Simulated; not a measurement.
**Al⁺ in [Ne] 3s2: an all-electron calculation**

Aim: the levels, the sizes of the orbitals and the parts of the energy of the aluminium ion Al+.

Method: non-relativistic Kohn-Sham, PBE, spin-polarised, spherical densities, point nucleus. Code: a radial shooting solver on a logarithmic mesh, Libxc functionals.

### 1 What is computed

| Quantity | Value |
| --- | --- |
| element | aluminium (Z = 13) |
| charge | +1 |
| electrons | 12 |
| configuration | [Ne] 3s2 |

The outer shells:

Al⁺
```
[Ne] core
3s [↑↓]
```

### 2 The calculation

Settings of this run:

```text
Z 13
configuration [Ne] 3s2 3p0 4s0 3d0 4f0
relativity non-relativistic
functional pbe,pbe
spin polarised
nucleus point
```

What does the calculation give?

As calculated:

| quantity | value |
| --- | --- |
| total energy | -242.01288 hartree |
| exchange-correlation share of it | 7.52 % |
| −T/E | 0.9984 |
| highest occupied level | 3s, -14.785 eV |
| most extended occupied level | 3s up, <r> = 2.38 bohr |
| radius at density 0.001 e/bohr³ | 3.89 bohr |
| maxima of the radial density | 2 |
| ionisation energy, NIST | 18.829 (exp.) eV |

What this shows: The radial density shows 2 maxima for 3 occupied principal shells; where shells overlap, one shows as a shoulder or not at all. The ratio −T/E is 0.9984; for a non-relativistic Coulomb system it is 1 up to the kinetic part of correlation. The top level binds by 14.785 eV, 79 % of the NIST ionisation energy of 18.829 eV; the potential of a semilocal functional falls off too fast, so its top eigenvalue is too shallow. 

**Sources of the measured values.**

NIST reports: ionisation energy of Al⁺ 18.8285 eV.

Run time: the run behind this took 0.12 s of wall time on one thread (processor not recorded).
